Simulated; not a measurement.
# GaP: a line through a two-coordinate scan

One line of a two-coordinate grid on GaP (P6_3mc, No. 186; 4 atoms in the cell): equal normal strain along x, y and z is varied, at amplitude of mode 4 (77 cm⁻¹) = −0.057 Å.

Computed with an electronic-structure code (DFT PBE, scalar-relativistic, plane waves, PAW, unless a step's input says otherwise).

## (1) The system as given

It takes space group P6_3mc (No. 186, hexagonal). Conventional cell: a = 3.881 Å, b = 3.881 Å, c = 6.394 Å, α = 90.00°, β = 90.00°, γ = 120.00°. Ga (site symmetry 3m) is surrounded by 4 P at 2.38 to 2.39 Å. P (site symmetry 3m) is surrounded by 4 Ga at 2.38 to 2.39 Å.

As a file:

```
Ga P
1.0
     3.88149    0.00000    0.00000
    -1.94075    3.36147    0.00000
     0.00000    0.00000    6.39427
Ga P
2 2
Direct
  0.66667 0.33333 0.49995
  0.33333 0.66667 0.99995
  0.66667 0.33333 0.87405
  0.33333 0.66667 0.37405
```

It goes back to an entry of the Materials Project, which need not be the stable form.

This cell was relaxed beforehand with the same method: volume 20.86 Å³/atom, gap on the mesh 1.29 eV.

## (2) The scan

The energy is mapped over a normal mode and a strain (zone-centre modes of the cell shown) (x along [1 0 0], y along [1 2 0], z along [0 0 1] of the conventional cell).

First coordinate, amplitude of mode 4 (77 cm⁻¹), largest displacement in the unstrained cell: 7 values from −0.171 Å. Second coordinate, equal normal strain along x, y and z: 7 values from −2.50 %.

Nothing else is relaxed (the pattern is fixed in fractional coordinates). Energies count from the relaxed high-symmetry cell. Points are written as (first, second).

The modes come from a phonon run on the reference cell, made beforehand.

The patterns, per unit of each coordinate (Å):

```csv
atom,x1,y1,z1
Ga1,1.000,0.000,0.000
Ga2,-1.000,0.000,0.000
P3,-0.895,0.000,0.000
P4,0.895,0.000,0.000
```

## (3) Point (−0.057 Å, −2.50 %)

Input file input.yaml:

```yaml
crystal:
  lattice:
    - [3.7844538508, 0.0, 0.0]
    - [-1.8922269254, 3.2774331743, 0.0]
    - [0.0, 0.0, 6.234408651]
  atoms:
    - { symbol: Ga, position: [0.6519815887, 0.3333333333, 0.4999502686] }
    - { symbol: Ga, position: [0.3480184113, 0.6666666667, 0.9999502686] }
    - { symbol: P, position: [0.679807442, 0.3333333333, 0.8740497314] }
    - { symbol: P, position: [0.320192558, 0.6666666667, 0.3740497314] }
basis:
  ecutwfc: 420
kpoints:
  mp_grid: { grid: [9, 9, 4] }
hamiltonian:
  xc: pbe
  pseudopotentials: { kind: paw, paw: { folder: soft_1 } }
scf:
  occupations: { method: gaussian, width: 0.05 }
output:
  forces: true
  stress: true
  eigenvalues: true
```

On the command line:

```
> dft run input.yaml --threads 1 --pin off --max-ram 2048MiB --backend cpu --events-out ev --progress --plain --runs-dir out
```

What it wrote:

```text
Warning: RAYON_NUM_THREADS=1 ignored (pool sized by the plan → 1); use --threads N
Engine: dft, x86_64-unknown-linux-gnu
Pseudopotentials: kind: paw
Pseudopotential: Ga, paw, valence charge 13, recommended cutoff 420 eV (normal), <dir>
Pseudopotential: P, paw, valence charge 5, recommended cutoff 420 eV (normal), <dir>
Functional definition: PBE
  parameter kappa = 0.804
  parameter beta = 0.06672455060314922
  exchange = pbe_x(kappa = kappa, mu = beta*pi^2/3)
  correlation = pbe_c(beta = beta)
Crystal: 4 atoms, lattice volume = 77.327 Å³
Basis set: ecut = 420 eV, 1521 PW (Γ), exchange–correlation on 54×54×90 points (8 copies of the dense FFT grid, shifted against one another)
Bands: 22, of which v1, the nominal top of the filled ones, is band 18 counted from 1 (17 counted from 0)
Symmetry: 2 space group operations
Space group: P21 (ITA 4), of the structure as read, at distance tolerance 4.3e-5 Å
k-points: 123 of 324 (time reversal used)
Non-local potential: Ga, projectors of the file, l = 0: 2, l = 1: 2, l = 2: 3, l = 3: 1
Non-local potential: P, projectors of the file, l = 0: 2, l = 1: 2, l = 2: 1
PAW form: soft (Blöchl's): semilocal exchange-correlation on the pseudo side does not see the compensation charge
PAW one-centre angular grid: Ga, 590 points (default); XC on 64 Gauss nodes
PAW one-centre angular grid: P, 110 points (default); XC on 64 Gauss nodes
Initial density: superposition of atomic densities (chi_scale 0.1, normalization cell, long waves kept (reshape's long-wave potential 0.00 eV rms))
Initial wavefunctions: pseudopotential atomic-orbital guess
Functional: x = pbe(κ = 0.804, μ = 0.2195149727645171), c = pbe(β = 0.06672455060314922)
SCF iter   1: F=—  HF=-9079.293994 eV  |F-HF|=—  |Δ(HF+E_count)|=         —  Δρ=4.82e-2  dr2=1.48e0  ethr=3.10e-3  ⟨swp⟩=6.9  Hψ=14478  notcnv=0
preconditioner: auto → Resta (q_TF=auto, 2.402 Å⁻¹)  ε∞=4.3  [insulator: Δε(μ)=1.713 eV  Ē_g=13.908 eV  σ=0.050 eV  W_gap=1.00  n_scr=22 (ndim 8)  ℏωp=25.3 eV  f_vac=0.000  D(μ)=0.00/eV (n_scr^D=0)  ε∞_Penn≈4.3]
SCF iter   2: F=—  HF=-9079.025776 eV  |F-HF|=—  |Δ(HF+E_count)|=   2.68e-1  Δρ=2.76e-2  dr2=4.37e-1  ethr=3.10e-3  ⟨swp⟩=2.0  Hψ=4216  notcnv=0
SCF iter   3: F=—  HF=-9078.974352 eV  |F-HF|=—  |Δ(HF+E_count)|=   5.14e-2  Δρ=5.49e-3  dr2=2.41e-2  ethr=1.21e-3  ⟨swp⟩=3.1  Hψ=5464  notcnv=0
SCF iter   4: F=—  HF=-9078.960456 eV  |F-HF|=—  |Δ(HF+E_count)|=   1.39e-2  Δρ=2.35e-3  dr2=6.44e-3  ethr=6.70e-5  ⟨swp⟩=2.1  Hψ=5420  notcnv=0
SCF iter   5: F=—  HF=-9078.961112 eV  |F-HF|=—  |Δ(HF+E_count)|=   6.56e-4  Δρ=1.00e-3  dr2=9.24e-4  ethr=1.79e-5  ⟨swp⟩=2.0  Hψ=5311  notcnv=0
SCF iter   6: F=—  HF=-9078.962368 eV  |F-HF|=—  |Δ(HF+E_count)|=   1.26e-3  Δρ=1.32e-4  dr2=1.87e-5  ethr=2.57e-6  ⟨swp⟩=3.0  Hψ=4973  notcnv=0
SCF iter   7: F=—  HF=-9078.962418 eV  |F-HF|=—  |Δ(HF+E_count)|=   5.01e-5  Δρ=4.14e-5  dr2=1.20e-6  ethr=5.19e-8  ⟨swp⟩=2.8  Hψ=5411  notcnv=0
SCF iter   8: F=-9078.962422 eV  HF=-9078.962422 eV  |F-HF|=8.26e-8  |Δ(HF+E_count)|=   4.18e-6  Δρ=7.08e-6  dr2=3.66e-8  ethr=2.78e-10  ⟨swp⟩=6.1  Hψ=14921  notcnv=0
SCF 1 converged in 8 iterations: F = -9078.962422 eV  dr2 = 3.66e-8
SCF converged after 8 iterations
Free energy (F): -9078.962422 eV
Harris-Foulkes:  -9078.962422 eV  (|F-HF|=8.26e-8)
Internal energy: -9078.962422 eV  (E = F + TS)
E sigma→0 (E₀):  -9078.962422 eV
Fermi energy:    8.523520 eV
--- Per-component energies (eV) ---
  E_band       = -99.810350
  E_kinetic    = 364.754280
  E_local      = -3294.599479  (includes V_loc(G=0)·N_el)
  E_nonlocal   = -119.710620
  E_hartree    = 2008.841257
  E_xc         = -274.199120
  E_vxc        = -236.334824  (∫ρ·V_xc dr)
  E_paw        = -5100.587916  (= ΣΔE_a)
  E_vpaw       = -831.603798  (= ΣTr[D̂ρ^β])
  E_aug_tail   = -0.000370  (compensation charges beyond the density's cutoff)
  E_ewald      = -2663.460454
  E_smearing   = -0.000000  (= −TS)
  E_closure    = 0.000000  (closes the sum)
  Σ components = -9078.962422   (vs F -9078.962422, Δ=0.00e0)
--- Forces (eV/Å), atoms counted from 1 ---
  atom   1  Ga     0.08629589    -0.00289156     0.04240529
  atom   2  Ga    -0.08629589     0.00289156     0.04240529
  atom   3  P     -0.00858064    -0.00027643    -0.04241656
  atom   4  P      0.00858064     0.00027643    -0.04241656
  max |Σ_I F_I| component: 2.25e-5 eV/Å
--- Stress (GPa, compression-positive) ---
        6.895923       0.068247       0.000000
        0.068247       6.937545       0.000000
        0.000000       0.000000       6.877332
  P = ⅓ Tr σ = 6.9036 GPa (69.036 kbar)
--- Band table (eV; the first three rows and the last of 123) ---
  k-point 0: bands = ["-7.0531", "-6.9542", "-6.9493", "-6.9469", "-6.9325", "-6.9294", "-6.8528", "-6.8490", "-6.8302", "-6.8246", "-5.1920", "-2.9841", "0.7532", "6.4432", "6.4559", "7.5896", "7.7137", "7.8083", "9.2559", "9.9886", "11.3015", "11.4844"]
  k-point 1: bands = ["-7.0399", "-6.9704", "-6.9469", "-6.9457", "-6.9355", "-6.9329", "-6.8483", "-6.8454", "-6.8322", "-6.8283", "-4.9787", "-3.5190", "1.6728", "5.9582", "6.5960", "6.6121", "7.4835", "7.5503", "9.4575", "10.7417", "11.5479", "11.6658"]
  k-point 2: bands = ["-7.0067", "-7.0067", "-6.9414", "-6.9414", "-6.9404", "-6.9404", "-6.8381", "-6.8381", "-6.8379", "-6.8379", "-4.3730", "-4.3730", "3.6454", "3.6454", "7.0027", "7.0027", "7.0341", "7.0341", "10.0462", "10.0462", "12.1651", "12.1651"]
  k-point 122: bands = ["-7.0614", "-7.0614", "-6.9151", "-6.9151", "-6.9043", "-6.9043", "-6.8519", "-6.8519", "-6.8299", "-6.8299", "-2.8217", "-2.8217", "1.3792", "1.3792", "4.9404", "4.9404", "5.5999", "5.5999", "10.1118", "10.1118", "11.4688", "11.4688"]
```

It took 22 s on 1 thread of Intel Xeon Platinum 8259CL at 2.50GHz (Skylake/Cascade Lake), shared host; peak memory 0.53 GiB.

That is 129 meV from the zero.

## (4) Grid point (−0.057 Å, −1.67 %)

input.yaml: that of step 3 with these lines changed.

```diff
@@ -2,5 +2,5 @@
   lattice:
-    - [3.7844538508, 0.0, 0.0]
-    - [-1.8922269254, 3.2774331743, 0.0]
-    - [0.0, 0.0, 6.234408651]
+    - [3.8166702272, 0.0, 0.0]
+    - [-1.9083351136, 3.3053333746, 0.0]
+    - [0.0, 0.0, 6.2874810529]
   atoms:
```

On the command line:

```
> dft run input.yaml --threads 1 --pin off --max-ram 2048MiB --backend cpu --events-out ev --progress --plain --runs-dir out
```

What it wrote:

```text
Warning: RAYON_NUM_THREADS=1 ignored (pool sized by the plan → 1); use --threads N
Engine: dft, x86_64-unknown-linux-gnu
Pseudopotentials: kind: paw
Pseudopotential: Ga, paw, valence charge 13, recommended cutoff 420 eV (normal), <dir>
Pseudopotential: P, paw, valence charge 5, recommended cutoff 420 eV (normal), <dir>
Functional definition: PBE
  parameter kappa = 0.804
  parameter beta = 0.06672455060314922
  exchange = pbe_x(kappa = kappa, mu = beta*pi^2/3)
  correlation = pbe_c(beta = beta)
Crystal: 4 atoms, lattice volume = 79.319 Å³
Basis set: ecut = 420 eV, 1545 PW (Γ), exchange–correlation on 54×54×90 points (8 copies of the dense FFT grid, shifted against one another)
Bands: 22, of which v1, the nominal top of the filled ones, is band 18 counted from 1 (17 counted from 0)
Symmetry: 2 space group operations
Space group: P21 (ITA 4), of the structure as read, at distance tolerance 4.3e-5 Å
k-points: 123 of 324 (time reversal used)
Non-local potential: Ga, projectors of the file, l = 0: 2, l = 1: 2, l = 2: 3, l = 3: 1
Non-local potential: P, projectors of the file, l = 0: 2, l = 1: 2, l = 2: 1
PAW form: soft (Blöchl's): semilocal exchange-correlation on the pseudo side does not see the compensation charge
PAW one-centre angular grid: Ga, 590 points (default); XC on 64 Gauss nodes
PAW one-centre angular grid: P, 110 points (default); XC on 64 Gauss nodes
Initial density: superposition of atomic densities (chi_scale 0.1, normalization cell, long waves kept (reshape's long-wave potential 0.00 eV rms))
Initial wavefunctions: pseudopotential atomic-orbital guess
Functional: x = pbe(κ = 0.804, μ = 0.2195149727645171), c = pbe(β = 0.06672455060314922)
SCF iter   1: F=—  HF=-9079.348968 eV  |F-HF|=—  |Δ(HF+E_count)|=         —  Δρ=4.73e-2  dr2=1.45e0  ethr=3.10e-3  ⟨swp⟩=6.9  Hψ=14402  notcnv=0
preconditioner: auto → Resta (q_TF=auto, 2.392 Å⁻¹)  ε∞=4.3  [insulator: Δε(μ)=1.647 eV  Ē_g=13.819 eV  σ=0.050 eV  W_gap=1.00  n_scr=22 (ndim 8)  ℏωp=25.0 eV  f_vac=0.000  D(μ)=0.00/eV (n_scr^D=0)  ε∞_Penn≈4.3]
SCF iter   2: F=—  HF=-9079.091322 eV  |F-HF|=—  |Δ(HF+E_count)|=   2.58e-1  Δρ=2.70e-2  dr2=4.24e-1  ethr=3.10e-3  ⟨swp⟩=2.0  Hψ=4189  notcnv=0
SCF iter   3: F=—  HF=-9079.042505 eV  |F-HF|=—  |Δ(HF+E_count)|=   4.88e-2  Δρ=5.25e-3  dr2=2.34e-2  ethr=1.18e-3  ⟨swp⟩=3.1  Hψ=5433  notcnv=0
SCF iter   4: F=—  HF=-9079.030073 eV  |F-HF|=—  |Δ(HF+E_count)|=   1.24e-2  Δρ=2.28e-3  dr2=6.22e-3  ethr=6.51e-5  ⟨swp⟩=2.1  Hψ=5454  notcnv=0
SCF iter   5: F=—  HF=-9079.030624 eV  |F-HF|=—  |Δ(HF+E_count)|=   5.52e-4  Δρ=9.81e-4  dr2=9.29e-4  ethr=1.73e-5  ⟨swp⟩=2.0  Hψ=5285  notcnv=0
SCF iter   6: F=—  HF=-9079.031902 eV  |F-HF|=—  |Δ(HF+E_count)|=   1.28e-3  Δρ=1.28e-4  dr2=1.81e-5  ethr=2.58e-6  ⟨swp⟩=3.0  Hψ=4968  notcnv=0
SCF iter   7: F=—  HF=-9079.031954 eV  |F-HF|=—  |Δ(HF+E_count)|=   5.16e-5  Δρ=4.08e-5  dr2=1.23e-6  ethr=5.02e-8  ⟨swp⟩=2.6  Hψ=5020  notcnv=0
SCF iter   8: F=-9079.031958 eV  HF=-9079.031958 eV  |F-HF|=7.91e-8  |Δ(HF+E_count)|=   4.42e-6  Δρ=6.92e-6  dr2=3.45e-8  ethr=2.78e-10  ⟨swp⟩=6.2  Hψ=14972  notcnv=0
SCF 1 converged in 8 iterations: F = -9079.031958 eV  dr2 = 3.45e-8
SCF converged after 8 iterations
Free energy (F): -9079.031958 eV
Harris-Foulkes:  -9079.031958 eV  (|F-HF|=7.91e-8)
Internal energy: -9079.031958 eV  (E = F + TS)
E sigma→0 (E₀):  -9079.031958 eV
Fermi energy:    8.163313 eV
--- Per-component energies (eV) ---
  E_band       = -109.386513
  E_kinetic    = 363.043901
  E_local      = -3328.763074  (includes V_loc(G=0)·N_el)
  E_nonlocal   = -119.938429
  E_hartree    = 2021.589173
  E_xc         = -273.372327
  E_vxc        = -235.243503  (∫ρ·V_xc dr)
  E_paw        = -5100.612513  (= ΣΔE_a)
  E_vpaw       = -831.665758  (= ΣTr[D̂ρ^β])
  E_aug_tail   = -0.000409  (compensation charges beyond the density's cutoff)
  E_ewald      = -2640.978280
  E_smearing   = -0.000000  (= −TS)
  E_closure    = -0.000000  (closes the sum)
  Σ components = -9079.031958   (vs F -9079.031958, Δ=0.00e0)
--- Forces (eV/Å), atoms counted from 1 ---
  atom   1  Ga     0.08689391    -0.00283279     0.03141020
  atom   2  Ga    -0.08689391     0.00283279     0.03141020
  atom   3  P     -0.01818561    -0.00030210    -0.03142171
  atom   4  P      0.01818561     0.00030210    -0.03142171
  max |Σ_I F_I| component: 2.30e-5 eV/Å
--- Stress (GPa, compression-positive) ---
        4.337304       0.091312       0.000000
        0.091312       4.379680       0.000000
        0.000000       0.000000       4.301309
  P = ⅓ Tr σ = 4.3394 GPa (43.394 kbar)
--- Band table (eV; the first three rows and the last of 123) ---
  k-point 0: bands = ["-7.3265", "-7.2376", "-7.2327", "-7.2311", "-7.2176", "-7.2143", "-7.1437", "-7.1398", "-7.1227", "-7.1177", "-5.3244", "-3.2037", "0.5749", "6.1515", "6.1640", "7.2604", "7.3789", "7.4711", "8.8555", "9.4421", "10.9858", "11.1643"]
  k-point 1: bands = ["-7.3144", "-7.2517", "-7.2305", "-7.2298", "-7.2204", "-7.2176", "-7.1395", "-7.1366", "-7.1246", "-7.1211", "-5.1184", "-3.7116", "1.4591", "5.6362", "6.2996", "6.3157", "7.1572", "7.2231", "9.0549", "10.2561", "11.2280", "11.3441"]
  k-point 2: bands = ["-7.2840", "-7.2840", "-7.2258", "-7.2258", "-7.2245", "-7.2245", "-7.1300", "-7.1300", "-7.1298", "-7.1298", "-4.5330", "-4.5330", "3.3753", "3.3753", "6.6931", "6.6931", "6.7247", "6.7247", "9.6329", "9.6329", "11.8342", "11.8342"]
  k-point 122: bands = ["-7.3354", "-7.3354", "-7.2013", "-7.2013", "-7.1912", "-7.1912", "-7.1425", "-7.1425", "-7.1225", "-7.1225", "-3.0386", "-3.0386", "1.1549", "1.1549", "4.6964", "4.6964", "5.3351", "5.3351", "9.7512", "9.7512", "11.1435", "11.1435"]
```

Wall time 23 s (1 thread of Intel Xeon Platinum 8259CL at 2.50GHz (Skylake/Cascade Lake), shared host); peak memory 0.49 GiB.

That is 60 meV from the zero.

## (5) The run at (−0.057 Å, −0.83 %)

input.yaml: that of step 4 with these lines changed.

```diff
@@ -2,5 +2,5 @@
   lattice:
-    - [3.8166702272, 0.0, 0.0]
-    - [-1.9083351136, 3.3053333746, 0.0]
-    - [0.0, 0.0, 6.2874810529]
+    - [3.8492747527, 0.0, 0.0]
+    - [-1.9246373763, 3.333569722, 0.0]
+    - [0.0, 0.0, 6.3411928813]
   atoms:
```

On the command line:

```
> dft run input.yaml --threads 1 --pin off --max-ram 2048MiB --backend cpu --events-out ev --progress --plain --runs-dir out
```

What it wrote:

```text
[... 33 lines left out ...]
SCF 1 converged in 8 iterations: F = -9079.072367 eV  dr2 = 3.23e-8
SCF converged after 8 iterations
Free energy (F): -9079.072367 eV
Harris-Foulkes:  -9079.072367 eV  (|F-HF|=7.46e-8)
Internal energy: -9079.072367 eV  (E = F + TS)
E sigma→0 (E₀):  -9079.072367 eV
Fermi energy:    7.802390 eV
--- Per-component energies (eV) ---
  E_band       = -118.821848
  E_kinetic    = 361.384870
  E_local      = -3362.815908  (includes V_loc(G=0)·N_el)
  E_nonlocal   = -120.174291
  E_hartree    = 2034.308800
  E_xc         = -272.568256
  E_vxc        = -234.179428  (∫ρ·V_xc dr)
  E_paw        = -5100.598761  (= ΣΔE_a)
  E_vpaw       = -831.655522  (= ΣTr[D̂ρ^β])
  E_aug_tail   = -0.000429  (compensation charges beyond the density's cutoff)
  E_ewald      = -2618.608393
  E_smearing   = -0.000000  (= −TS)
  E_closure    = -0.000000  (closes the sum)
  Σ components = -9079.072367   (vs F -9079.072367, Δ=0.00e0)
--- Forces (eV/Å), atoms counted from 1 ---
  atom   1  Ga     0.08718463    -0.00277491     0.02112789
  atom   2  Ga    -0.08718463     0.00277491     0.02112789
  atom   3  P     -0.02710568    -0.00032702    -0.02113868
  atom   4  P      0.02710568     0.00032702    -0.02113868
  max |Σ_I F_I| component: 2.16e-5 eV/Å
--- Stress (GPa, compression-positive) ---
        2.031312       0.112063       0.000000
        0.112063       2.074140       0.000000
        0.000000       0.000000       1.981699
  P = ⅓ Tr σ = 2.0291 GPa (20.291 kbar)
--- Band table (eV; the first three rows and the last of 123) ---
  k-point 0: bands = ["-7.5979", "-7.5181", "-7.5133", "-7.5124", "-7.4998", "-7.4964", "-7.4313", "-7.4275", "-7.4119", "-7.4074", "-5.4544", "-3.4183", "0.3993", "5.8665", "5.8789", "6.9390", "7.0520", "7.1421", "8.4627", "8.9034", "10.6755", "10.8498"]
  k-point 1: bands = ["-7.5868", "-7.5305", "-7.5113", "-7.5112", "-7.5024", "-7.4994", "-7.4275", "-7.4246", "-7.4136", "-7.4106", "-5.2554", "-3.9002", "1.2493", "5.3188", "6.0101", "6.0261", "6.8387", "6.9037", "8.6596", "9.7718", "10.9134", "11.0279"]
  k-point 2: bands = ["-7.5593", "-7.5593", "-7.5074", "-7.5074", "-7.5057", "-7.5057", "-7.4187", "-7.4187", "-7.4185", "-7.4185", "-4.6897", "-4.6897", "3.1097", "3.1097", "6.3908", "6.3908", "6.4224", "6.4224", "9.2251", "9.2251", "11.5088", "11.5088"]
  k-point 122: bands = ["-7.6072", "-7.6072", "-7.4845", "-7.4845", "-7.4752", "-7.4752", "-7.4299", "-7.4299", "-7.4119", "-7.4119", "-3.2514", "-3.2514", "0.9352", "0.9352", "4.4581", "4.4581", "5.0763", "5.0763", "9.3952", "9.3952", "10.8241", "10.8241"]
```

It took 23 s on 1 thread of Intel Xeon Platinum 8259CL at 2.50GHz (Skylake/Cascade Lake), shared host; peak memory 0.5 GiB.

On the map this point reads 20 meV.

## (6) Grid point (−0.057 Å, 0.00 %)

input.yaml: that of step 5 with these lines changed.

```diff
@@ -2,5 +2,5 @@
   lattice:
-    - [3.8492747527, 0.0, 0.0]
-    - [-1.9246373763, 3.333569722, 0.0]
-    - [0.0, 0.0, 6.3411928813]
+    - [3.8814911291, 0.0, 0.0]
+    - [-1.9407455645, 3.3614699223, 0.0]
+    - [0.0, 0.0, 6.3942652831]
   atoms:
```

On the command line:

```
> dft run input.yaml --threads 1 --pin off --max-ram 2048MiB --backend cpu --events-out ev --progress --plain --runs-dir out
```

What it wrote:

```text
[... 33 lines left out ...]
SCF 1 converged in 8 iterations: F = -9079.085142 eV  dr2 = 3.32e-8
SCF converged after 8 iterations
Free energy (F): -9079.085142 eV
Harris-Foulkes:  -9079.085142 eV  (|F-HF|=7.14e-8)
Internal energy: -9079.085142 eV  (E = F + TS)
E sigma→0 (E₀):  -9079.085142 eV
Fermi energy:    7.457466 eV
--- Per-component energies (eV) ---
  E_band       = -127.899529
  E_kinetic    = 359.812952
  E_local      = -3395.964657  (includes V_loc(G=0)·N_el)
  E_nonlocal   = -120.408622
  E_hartree    = 2046.706339
  E_xc         = -271.804966
  E_vxc        = -233.166620  (∫ρ·V_xc dr)
  E_paw        = -5100.551815  (= ΣΔE_a)
  E_vpaw       = -831.582898  (= ΣTr[D̂ρ^β])
  E_aug_tail   = -0.000430  (compensation charges beyond the density's cutoff)
  E_ewald      = -2596.873943
  E_smearing   = -0.000000  (= −TS)
  E_closure    = -0.000000  (closes the sum)
  Σ components = -9079.085142   (vs F -9079.085142, Δ=0.00e0)
--- Forces (eV/Å), atoms counted from 1 ---
  atom   1  Ga     0.08717577    -0.00272001     0.01176404
  atom   2  Ga    -0.08717577     0.00272001     0.01176404
  atom   3  P     -0.03517360    -0.00035012    -0.01177271
  atom   4  P      0.03517360     0.00035012    -0.01177271
  max |Σ_I F_I| component: 1.74e-5 eV/Å
--- Stress (GPa, compression-positive) ---
        0.007467       0.130236       0.000000
        0.130236       0.050504       0.000000
        0.000000       0.000000      -0.051775
  P = ⅓ Tr σ = 0.0021 GPa (0.021 kbar)
--- Band table (eV; the first three rows and the last of 123) ---
  k-point 0: bands = ["-7.8609", "-7.7893", "-7.7845", "-7.7842", "-7.7725", "-7.7690", "-7.7090", "-7.7052", "-7.6911", "-7.6870", "-5.5791", "-3.6231", "0.2304", "5.5947", "5.6070", "6.6326", "6.7404", "6.8284", "8.0865", "8.3856", "10.3778", "10.5479"]
  k-point 1: bands = ["-7.8508", "-7.8002", "-7.7831", "-7.7826", "-7.7749", "-7.7718", "-7.7055", "-7.7026", "-7.6926", "-7.6899", "-5.3865", "-4.0807", "1.0479", "5.0133", "5.7339", "5.7500", "6.5350", "6.5990", "8.2807", "9.3030", "10.6115", "10.7243"]
  k-point 2: bands = ["-7.8259", "-7.8259", "-7.7796", "-7.7796", "-7.7776", "-7.7776", "-7.6974", "-7.6974", "-7.6971", "-7.6971", "-4.8398", "-4.8398", "2.8546", "2.8546", "6.1025", "6.1025", "6.1340", "6.1340", "8.8322", "8.8322", "11.1962", "11.1962"]
  k-point 122: bands = ["-7.8704", "-7.8704", "-7.7581", "-7.7581", "-7.7495", "-7.7495", "-7.7074", "-7.7074", "-7.6911", "-7.6911", "-3.4553", "-3.4553", "0.7250", "0.7250", "4.2308", "4.2308", "4.8295", "4.8295", "9.0521", "9.0521", "10.5177", "10.5177"]
```

Run time: 25 s. Hardware: 1 thread of Intel Xeon Platinum 8259CL at 2.50GHz (Skylake/Cascade Lake), shared host; peak memory 0.5 GiB.

On the map this point reads 7 meV.

[end of part 1 of 2]
